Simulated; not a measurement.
# C₆H₁₈FN₃Ti: one molecule under many settings, part 2 of 2

Gaussian basis; the settings change from run to run.

## Step 6: PBE/cc-pVDZ

This run has D3(BJ) dispersion, high accuracy.

The input, in.yaml:

```yaml
crystal:
  periodic: [false, false, false]
  atoms:
    - {symbol: C, position_ang: [-1.627713, -0.440889, 2.057592]}
    - {symbol: N, position_ang: [-0.324683, 0.060042, 1.717458]}
    - {symbol: C, position_ang: [0.271968, 0.856742, 2.763380]}
    - {symbol: Ti, position_ang: [0.745648, -0.199116, 0.190299]}
    - {symbol: F, position_ang: [2.442968, -0.648699, 0.620831]}
    - {symbol: N, position_ang: [0.669164, 1.396999, -0.805527]}
    - {symbol: C, position_ang: [-0.142004, 2.572796, -0.650899]}
    - {symbol: C, position_ang: [1.620727, 1.497527, -1.886789]}
    - {symbol: N, position_ang: [-0.095501, -1.528044, -0.844839]}
    - {symbol: C, position_ang: [-0.848645, -1.442929, -2.065543]}
    - {symbol: C, position_ang: [0.077787, -2.881805, -0.373613]}
    - {symbol: H, position_ang: [-2.023581, -1.049932, 1.244149]}
    - {symbol: H, position_ang: [-1.599289, -1.056631, 2.968920]}
    - {symbol: H, position_ang: [-2.336235, 0.379789, 2.244691]}
    - {symbol: H, position_ang: [0.378655, 0.287330, 3.697525]}
    - {symbol: H, position_ang: [1.271616, 1.198333, 2.473756]}
    - {symbol: H, position_ang: [-0.330488, 1.750245, 2.982995]}
    - {symbol: H, position_ang: [0.472393, 3.467396, -0.470146]}
    - {symbol: H, position_ang: [-0.827790, 2.452141, 0.188444]}
    - {symbol: H, position_ang: [-0.739614, 2.768869, -1.553637]}
    - {symbol: H, position_ang: [2.233359, 0.592043, -1.955044]}
    - {symbol: H, position_ang: [1.117456, 1.628269, -2.855885]}
    - {symbol: H, position_ang: [2.305498, 2.346128, -1.748279]}
    - {symbol: H, position_ang: [-1.865109, -1.844289, -1.937980]}
    - {symbol: H, position_ang: [-0.374010, -2.017724, -2.874776]}
    - {symbol: H, position_ang: [-0.933648, -0.404145, -2.386656]}
    - {symbol: H, position_ang: [0.593752, -3.507658, -1.115491]}
    - {symbol: H, position_ang: [0.675755, -2.903807, 0.543913]}
    - {symbol: H, position_ang: [-0.888138, -3.357079, -0.148545]}
basis:
  gaussian: {orbitals: cc-pVDZ}
hamiltonian: {xc: {name: PBE}, dispersion: d3bj}
accuracy: high
output: {forces: true}
```

Started as:

```console
dft run in.yaml --threads 11 --pin off --events-out ev --progress --plain --max-ram 174080MiB --backend cuda --devices 0, --max-vram 75GiB
```

What it wrote, cut to the lines that bear on the results:

```text
Functional definition: PBE
  name "PBE"
  cite "Perdew, Burke & Ernzerhof, Phys. Rev. Lett. 77, 3865 (1996) doi:10.1103/PhysRevLett.77.3865"
  parent pbe
[...]
7012 factors; integrals over basis functions are off by at most 7.9e-8 eV
[...]
mean field -36800.22268713 eV, -1352.3832396653 hartree, gradient 2.5e-8 eV, S^2 0.000000; 0 other end points of the search recorded, 0 dependent functions left out
[...]
reference -36800.22269655 eV, -1352.3832400112 hartree; 53, 53 occupied and 220, 220 virtual orbitals, 7012 factors
Total energy: -36801.05146646 eV, -1352.4136967440 hartree
Atom 0 at    -1.627713    -0.440889     2.057592 Å, force     0.127781     0.042676    -0.027973 eV/Å
Atom 1 at    -0.324683     0.060042     1.717458 Å, force    -0.012422    -0.015455    -0.188806 eV/Å
Atom 2 at     0.271968     0.856742     2.763380 Å, force    -0.035771    -0.092795    -0.122853 eV/Å
[...]
Atom 19 at    -0.739614     2.768869    -1.553637 Å, force    -0.299591     0.119327    -0.447048 eV/Å
Atom 20 at     2.233359     0.592043    -1.955044 Å, force     0.285618    -0.448288    -0.030379 eV/Å
Atom 21 at     1.117456     1.628269    -2.855885 Å, force    -0.239247     0.072529    -0.497345 eV/Å
Atom 22 at     2.305498     2.346128    -1.748279 Å, force     0.357504     0.435097     0.049619 eV/Å
Atom 23 at    -1.865109    -1.844289    -1.937980 Å, force    -0.508923    -0.205675     0.042527 eV/Å
Atom 24 at    -0.374010    -2.017724    -2.874776 Å, force     0.212789    -0.294281    -0.424543 eV/Å
Atom 25 at    -0.933648    -0.404145    -2.386656 Å, force    -0.037822     0.541140    -0.152224 eV/Å
Atom 26 at     0.593752    -3.507658    -1.115491 Å, force     0.257526    -0.339352    -0.369795 eV/Å
Atom 27 at     0.675755    -2.903807     0.543913 Å, force     0.282958     0.001593     0.449995 eV/Å
Atom 28 at    -0.888138    -3.357079    -0.148545 Å, force    -0.480417    -0.256631     0.112716 eV/Å
Dipole moment:    -0.480776     0.127299    -0.121850 e Å
```

It took 8 s on 1 × H100 with 11 threads of AMD EPYC 7R13, shared host; peak host memory 1.7 GiB.

Largest force 0.575 eV/Å, dipole 2.46 D.

## Step 7: B97M-V/def2-SVP

Options: charge -1, multiplicity 2, the search for lower states set to off.

Edit in.yaml of step 6 so:

```diff
@@ -33,5 +33,7 @@
 basis:
-  gaussian: {orbitals: cc-pVDZ}
-hamiltonian: {xc: {name: PBE}, dispersion: d3bj}
-accuracy: high
+  gaussian: {orbitals: def2-SVP}
+total_charge: -1
+magnetization: {spin_polarized: true, initial_magnetization: 1}
+hamiltonian: {xc: {name: B97M-V}}
+scf: {lower_state_search: off}
 output: {forces: true}
```

Started as:

```console
dft run in.yaml --threads 11 --pin off --events-out ev --progress --plain --max-ram 174080MiB --backend cpu
```

What it wrote, cut to the lines that bear on the results:

```text
Functional definition: B97M-V
  name "B97M-V"
  cite "Mardirossian & Head-Gordon, J. Chem. Phys. 142, 074111 (2015) doi:10.1063/1.4907719"
  cite "Becke, J. Chem. Phys. 107, 8554 (1997) doi:10.1063/1.475007"
  cite "Vydrov & Van Voorhis, J. Chem. Phys. 133, 244103 (2010) doi:10.1063/1.3521275"
  # Of w^i u^j: cxij and so on, Table III.
[...]
  gx(w, u) = cx00 + cx01*u + cx02*u^2 + (cx10 + cx11*u)*w
  gss(w, u) = css00 + css02*u^2 + css10*w + (css32*w^3 + css42*w^4)*u^2
  gos(w, u) = cos00 + cos01*u + cos03*u^3 + cos10*w + cos32*w^3*u^2
[...]
      + integral(e_c_pw_mod_opposite_spin*gos(b97_w_opposite, b97_u_opposite)) + vv10(b, c)
[...]
3036 factors; their error is unknown
[...]
mean field -36800.27698323 eV, -1352.3852350102 hartree, gradient 2.6e-6 eV, S^2 0.756601; 0 other end points of the search recorded, 0 dependent functions left out
[...]
Atom 21 at     1.117456     1.628269    -2.855885 Å, force    -0.031534     0.086084    -0.352959 eV/Å
Atom 22 at     2.305498     2.346128    -1.748279 Å, force     0.237476     0.233600    -0.099185 eV/Å
Atom 23 at    -1.865109    -1.844289    -1.937980 Å, force    -0.297599    -0.098227    -0.146235 eV/Å
Atom 24 at    -0.374010    -2.017724    -2.874776 Å, force     0.127342    -0.237224    -0.405104 eV/Å
Atom 25 at    -0.933648    -0.404145    -2.386656 Å, force    -0.022235     0.253404    -0.058668 eV/Å
Atom 26 at     0.593752    -3.507658    -1.115491 Å, force     0.183279    -0.321278    -0.252516 eV/Å
Atom 27 at     0.675755    -2.903807     0.543913 Å, force     0.125743     0.034213     0.159421 eV/Å
Atom 28 at    -0.888138    -3.357079    -0.148545 Å, force    -0.218681    -0.247220     0.076405 eV/Å
Dipole moment:    -0.572130     0.060816    -0.271008 e Å
Checks for a lower state left out: stability, starts, cluster_reference, orbital_swaps, neighbouring_geometries, increment
```

Run time: 46 s. Hardware: 11 threads of AMD EPYC 7R13, shared host; peak memory 2 GiB.

Largest force 1.631 eV/Å, ⟨S²⟩ 0.757.

## Step 8: CAM-B3LYP/cc-pVTZ

Set apart from the defaults: atoms shaken by 0.03 Å.

The input, in.yaml:

```yaml
crystal:
  periodic: [false, false, false]
  atoms:
    - {symbol: C, position_ang: [-1.650502, -0.406988, 2.038513]}
    - {symbol: N, position_ang: [-0.301900, 0.042054, 1.715191]}
    - {symbol: C, position_ang: [0.271828, 0.833612, 2.780006]}
    - {symbol: Ti, position_ang: [0.701132, -0.182546, 0.185801]}
    - {symbol: F, position_ang: [2.493822, -0.639080, 0.604371]}
    - {symbol: N, position_ang: [0.692210, 1.366583, -0.776961]}
    - {symbol: C, position_ang: [-0.156638, 2.614224, -0.647643]}
    - {symbol: C, position_ang: [1.630787, 1.483996, -1.842885]}
    - {symbol: N, position_ang: [-0.030183, -1.523358, -0.858672]}
    - {symbol: C, position_ang: [-0.873603, -1.397524, -2.019105]}
    - {symbol: C, position_ang: [0.110391, -2.863041, -0.388386]}
    - {symbol: H, position_ang: [-2.028574, -1.069940, 1.226193]}
    - {symbol: H, position_ang: [-1.642965, -1.010350, 2.953318]}
    - {symbol: H, position_ang: [-2.323876, 0.374070, 2.293139]}
    - {symbol: H, position_ang: [0.339375, 0.307968, 3.700086]}
    - {symbol: H, position_ang: [1.253649, 1.221248, 2.505394]}
    - {symbol: H, position_ang: [-0.267949, 1.793695, 3.007137]}
    - {symbol: H, position_ang: [0.510125, 3.489281, -0.492412]}
    - {symbol: H, position_ang: [-0.844147, 2.452335, 0.164791]}
    - {symbol: H, position_ang: [-0.765587, 2.791731, -1.550837]}
    - {symbol: H, position_ang: [2.222749, 0.575923, -1.926500]}
    - {symbol: H, position_ang: [1.145610, 1.636053, -2.847561]}
    - {symbol: H, position_ang: [2.308886, 2.395377, -1.691237]}
    - {symbol: H, position_ang: [-1.902842, -1.847541, -1.964927]}
    - {symbol: H, position_ang: [-0.324012, -2.003347, -2.874352]}
    - {symbol: H, position_ang: [-0.930352, -0.363550, -2.339740]}
    - {symbol: H, position_ang: [0.602848, -3.543054, -1.077026]}
    - {symbol: H, position_ang: [0.653785, -2.906829, 0.525488]}
    - {symbol: H, position_ang: [-0.891000, -3.378853, -0.170305]}
basis:
  gaussian: {orbitals: cc-pVTZ}
hamiltonian: {xc: {name: CAM-B3LYP}}
```

Started as:

```console
dft run in.yaml --threads 11 --pin off --events-out ev --progress --plain --max-ram 174080MiB --backend cuda --devices 0, --max-vram 75GiB
```

What it wrote, cut to the lines that bear on the results:

```text
Functional definition: CAM-B3LYP
  name "CAM-B3LYP"
  cite "Yanai, Tew & Handy, Chem. Phys. Lett. 393, 51 (2004) doi:10.1016/j.cplett.2004.06.011"
  cite "Iikura, Tsuneda, Yanai & Hirao, J. Chem. Phys. 115, 3540 (2001) doi:10.1063/1.1383587"
  cite "Becke, Phys. Rev. A 38, 3098 (1988) doi:10.1103/PhysRevA.38.3098"
  cite "Lee, Yang & Parr, Phys. Rev. B 37, 785 (1988) doi:10.1103/PhysRevB.37.785"
  cite "Vosko, Wilk & Nusair, Can. J. Phys. 58, 1200 (1980) doi:10.1139/p80-159"
[...]
  # Exact exchange under (alpha + beta erf(omega r))/r, Becke's under what is left of 1/r.
[...]
3314 factors; their error is unknown
850 factors; integrals over basis functions are off by at most 8.3e-6 eV
[...]
mean field -36821.00737308 eV, -1353.1470627855 hartree, gradient 2.8e-5 eV, S^2 0.000000; 0 other end points of the search recorded, 0 dependent functions left out
reference -36821.00759695 eV, -1353.1470710127 hartree; 53, 53 occupied and 567, 567 virtual orbitals, 3314 factors
Total energy: -36821.00759695 eV, -1353.1470710127 hartree
```

Wall time 5.5 s (1 × H100 with 11 threads of AMD EPYC 7R13, shared host); peak host memory 1.2 GiB.

## Step 9: revPBE/def2-TZVPD

This run has a grid of angular degree 23, D3(BJ) with three-body dispersion, high accuracy.

The input, in.yaml:

```yaml
crystal:
  periodic: [false, false, false]
  atoms:
    - {symbol: C, position_ang: [-1.627713, -0.440889, 2.057592]}
    - {symbol: N, position_ang: [-0.324683, 0.060042, 1.717458]}
    - {symbol: C, position_ang: [0.271968, 0.856742, 2.763380]}
    - {symbol: Ti, position_ang: [0.745648, -0.199116, 0.190299]}
    - {symbol: F, position_ang: [2.442968, -0.648699, 0.620831]}
    - {symbol: N, position_ang: [0.669164, 1.396999, -0.805527]}
    - {symbol: C, position_ang: [-0.142004, 2.572796, -0.650899]}
    - {symbol: C, position_ang: [1.620727, 1.497527, -1.886789]}
    - {symbol: N, position_ang: [-0.095501, -1.528044, -0.844839]}
    - {symbol: C, position_ang: [-0.848645, -1.442929, -2.065543]}
    - {symbol: C, position_ang: [0.077787, -2.881805, -0.373613]}
    - {symbol: H, position_ang: [-2.023581, -1.049932, 1.244149]}
    - {symbol: H, position_ang: [-1.599289, -1.056631, 2.968920]}
    - {symbol: H, position_ang: [-2.336235, 0.379789, 2.244691]}
    - {symbol: H, position_ang: [0.378655, 0.287330, 3.697525]}
    - {symbol: H, position_ang: [1.271616, 1.198333, 2.473756]}
    - {symbol: H, position_ang: [-0.330488, 1.750245, 2.982995]}
    - {symbol: H, position_ang: [0.472393, 3.467396, -0.470146]}
    - {symbol: H, position_ang: [-0.827790, 2.452141, 0.188444]}
    - {symbol: H, position_ang: [-0.739614, 2.768869, -1.553637]}
    - {symbol: H, position_ang: [2.233359, 0.592043, -1.955044]}
    - {symbol: H, position_ang: [1.117456, 1.628269, -2.855885]}
    - {symbol: H, position_ang: [2.305498, 2.346128, -1.748279]}
    - {symbol: H, position_ang: [-1.865109, -1.844289, -1.937980]}
    - {symbol: H, position_ang: [-0.374010, -2.017724, -2.874776]}
    - {symbol: H, position_ang: [-0.933648, -0.404145, -2.386656]}
    - {symbol: H, position_ang: [0.593752, -3.507658, -1.115491]}
    - {symbol: H, position_ang: [0.675755, -2.903807, 0.543913]}
    - {symbol: H, position_ang: [-0.888138, -3.357079, -0.148545]}
basis:
  gaussian: {orbitals: def2-TZVPD, final_grid: {core_spheres: 8, valence_spheres: 7, degree: 23}}
hamiltonian: {xc: {name: revPBE}, dispersion: d3bjatm}
accuracy: high
```

The command is unchanged.

What it wrote:

```text
Functional definition: revPBE
  name "revPBE"
  cite "Zhang & Yang, Phys. Rev. Lett. 80, 890 (1998) doi:10.1103/PhysRevLett.80.890"
  cite "Perdew, Burke & Ernzerhof, Phys. Rev. Lett. 77, 3865 (1996) doi:10.1103/PhysRevLett.77.3865"
  parameter kappa = 1.245
  parameter beta = 0.06672455060314922
  exchange = pbe_x(kappa = kappa, mu = beta*pi^2/3)
  correlation = pbe_c(beta = beta)
9859 factors; integrals over basis functions are off by at most 5.3e-8 eV
mean field evaluation 1: about -36780.9878 eV, gradient 1.3e2 eV
mean field evaluation 2: about -36314.4621 eV, gradient 5.4e2 eV
mean field evaluation 4: about -36754.2084 eV, gradient 2.2e2 eV
mean field evaluation 8: about -36820.4546 eV, gradient 2.1e-1 eV
mean field -36820.45475007 eV, -1353.1267542645 hartree, gradient 3.2e-8 eV, S^2 0.000000; 0 other end points of the search recorded, 0 dependent functions left out
reference -36820.45475927 eV, -1353.1267546026 hartree; 53, 53 occupied and 530, 530 virtual orbitals, 9859 factors
Total energy: -36822.40649440 eV, -1353.1984795457 hartree
```

Run time: 10 s. Hardware: 1 × H100 with 11 threads of AMD EPYC 7R13, shared host; peak host memory 2.5 GiB.

## Step 10: LC-wPBE/6-31G

Set apart from the defaults: high accuracy, the search for lower states set to light.

Edit in.yaml of step 9 so:

```diff
@@ -33,4 +33,5 @@
 basis:
-  gaussian: {orbitals: def2-TZVPD, final_grid: {core_spheres: 8, valence_spheres: 7, degree: 23}}
-hamiltonian: {xc: {name: revPBE}, dispersion: d3bjatm}
+  gaussian: {orbitals: 6-31G}
+hamiltonian: {xc: {name: LC-wPBE}}
 accuracy: high
+scf: {lower_state_search: light}
```

Started as:

```console
dft run in.yaml --threads 11 --pin off --events-out ev --progress --plain --max-ram 174080MiB --backend cpu
```

What it wrote, cut to the lines that bear on the results:

```text
Functional definition: LC-wPBE
  name "LC-wPBE"
  cite "Vydrov & Scuseria, J. Chem. Phys. 125, 234109 (2006) doi:10.1063/1.2409292"
  cite "Heyd & Scuseria, J. Chem. Phys. 120, 7274 (2004) doi:10.1063/1.1668634"
  cite "Ernzerhof & Perdew, J. Chem. Phys. 109, 3313 (1998) doi:10.1063/1.476928"
  cite "Perdew, Burke & Ernzerhof, Phys. Rev. Lett. 77, 3865 (1996) doi:10.1103/PhysRevLett.77.3865"
  parent pbe
[...]
4440 factors; integrals over basis functions are off by at most 1.7e-8 eV
1162 factors; integrals over basis functions are off by at most 2.8e-9 eV
[...]
mean field -36803.50210433 eV, -1352.5037560245 hartree, gradient 2.3e-8 eV, S^2 0.000000; 0 other end points of the search recorded, 0 dependent functions left out
reference -36803.50210433 eV, -1352.5037560245 hartree; 53, 53 occupied and 102, 102 virtual orbitals, 4440 factors
Total energy: -36803.50210433 eV, -1352.5037560245 hartree
```

It took 6.5 s on 11 threads of AMD EPYC 7R13, shared host; peak memory 1.3 GiB.

## Step 11: All runs side by side

| level | charge | multiplicity | geometry | functions | energy (eV) | time |
| --- | --- | --- | --- | --- | --- | --- |
| B3LYP/ANO-RCC-VTZP | 0 | 1 | shaken | 611 | -36951.566 | 12 s |
| PBEsol/def2-mTZVPP | 0 | 1 | shaken | 333 | -36723.299 | 2.2 s |
| B97/aug-cc-pVDZ | 0 | 3 | scaled | 451 | -36810.729 | 63 s |
| PBE0-DH/6-31G | 0 | 1 | shaken | 155 | -36788.927 | 9 s |
| PBE/cc-pVDZ | 0 | 1 | relaxed | 273 | -36801.051 | 8 s |
| B97M-V/def2-SVP | -1 | 2 | relaxed | 261 | -36800.277 | 46 s |
| CAM-B3LYP/cc-pVTZ | 0 | 1 | shaken | 620 | -36821.008 | 5.5 s |
| revPBE/def2-TZVPD | 0 | 1 | relaxed | 583 | -36822.406 | 10 s |
| LC-wPBE/6-31G | 0 | 1 | relaxed | 155 | -36803.502 | 6.5 s |

## Step 12: Results

This closing draws on all 2 parts.

| quantity | value |
| --- | --- |
| runs | 9 |
| quickest | PBEsol/def2-mTZVPP, 2.2 s |
| slowest | B97/aug-cc-pVDZ, 63 s |
| spread of total energies, same state and geometry | 21.4 eV |

In words: B97/aug-cc-pVDZ took 29 times as long as PBEsol/def2-mTZVPP. The jobs differ in tasks and options as well as level. The totals spread over 21 eV; they can't be compared across methods or bases. At the PBE0-D4/def2-TZVP geometry and in the same state, runs without warnings or point charges leave forces up to 0.57 eV/Å (PBE/cc-pVDZ), against 17.9 eV/Å where the atoms were moved.
